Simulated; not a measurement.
A first try at a dry run that shows the plan of CaEuZr2O6, space group Cmmm, using the program's Python interface.

Input file `POSCAR_caeuzr2o6`:
```text
CaEuZr2O6
1.0
   4.06813704   -4.08599420    0.00000000
   4.06813704    4.08599420    0.00000000
   0.00000000    0.00000000    4.20995672
Ca Eu Zr O
1 1 2 6
Direct
   0.00000000    0.00000000    0.50000000
   0.50000000    0.50000000    0.50000000
   0.00000000    0.50000000    0.00000000
   0.50000000    0.00000000    0.00000000
   0.00000000    0.50000000    0.50000000
   0.50000000    0.00000000    0.50000000
   0.32025689    0.67974311    0.00000000
   0.67974311    0.32025689    0.00000000
   0.82322373    0.82322373    0.00000000
   0.17677627    0.17677627    0.00000000
```

`plan_caeuzr2o6.py`:
```python
"""What the engine would do for CaEuZr2O6, without solving."""

import dft as az
from ase.io import read


def main() -> None:
    atoms = read("POSCAR_caeuzr2o6", format="vasp")
    crystal = az.Crystal.from_ase(atoms).moments(Eu=4.9)

    setup = (
        crystal.calculation()
        .pseudopotentials("hgh")
        .spin(az.SpinTreatment.COLLINEAR)
        .occupations("fermi_dirac", width=0.1)
        .basis(550)
        .functional(az.Functional.PBE)
        .kpoints(density=3.1)
    )
    session = setup.session()
    print("features:", ", ".join(session.active_features))
    print("SCF threshold (eV):", session.dr2_threshold)
    planned = session.plan(dry_run=True)
    told = planned.describe()
    for name in ("ecut_ev", "ecutrho_ev", "n_bands", "nominal_top_band", "n_pw_range", "fft_dense", "fft_smooth", "n_sym_ops", "cell_volume_ang3"):
        print(f"{name:18s} {told[name]}")
    for notice in planned.prep()["deck_notices"]:
        print("resolved:", notice["kind"])


if __name__ == "__main__":
    main()
```

```console
$ python plan_caeuzr2o6.py
Traceback (most recent call last):
  File "plan_caeuzr2o6.py", line 32, in <module>
    main()
    ~~~~^^
  File "plan_caeuzr2o6.py", line 13, in main
    .pseudopotentials("hgh")
     ~~~~~~~~~~~~~~~~^^^^^^^
  ...
dft.errors.InputError: .pseudopotentials('hgh'): not one of nc, nc_fr, paw, paw_fr, all_electron  [hamiltonian.pseudopotentials.kind]
```
(Library frames cut from the traceback.)

Find the fault and give the corrected script.

The fault: that kind of potential isn't served. The change:

```diff
--- before
+++ after
@@ -12,3 +12,3 @@
         crystal.calculation()
-        .pseudopotentials("hgh")
+        .pseudopotentials("paw")
         .spin(az.SpinTreatment.COLLINEAR)
```

After the fix:

`python plan_caeuzr2o6.py` gives:
```text
DeckWarning: where an SCF of this run starts from atoms to list the orders of its open shells, Eu (site 1, from 0) starts with 6.32 μB on its 4f shell, in the place of the 4.90 μB that the deck gives it: an open f shell starts with all that it can hold by Hund's first rule. To start from spheres of the given moment, type scf.initial_density.shell_occupations: []
features: AnyPaw, Paw, PbeFamilyXc, FractionalOccupations, CollinearSpin
SCF threshold (eV): 1e-07
ecut_ev            550.0
ecutrho_ev         2200.0
n_bands            56
nominal_top_band   44
n_pw_range         [4060, 4129]
fft_dense          [45, 45, 36]
fft_smooth         [45, 45, 36]
n_sym_ops          8
cell_volume_ang3   139.95903739547495
resolved: cutoff_auto_derived
resolved: n_bands_auto_derived
resolved: mixing_algorithm_auto_resolved
resolved: given_moment_on_shells
resolved: check_enabled
```
(Warnings from the package without file and line.)

The structure comes from a database and needn't be a stable phase.
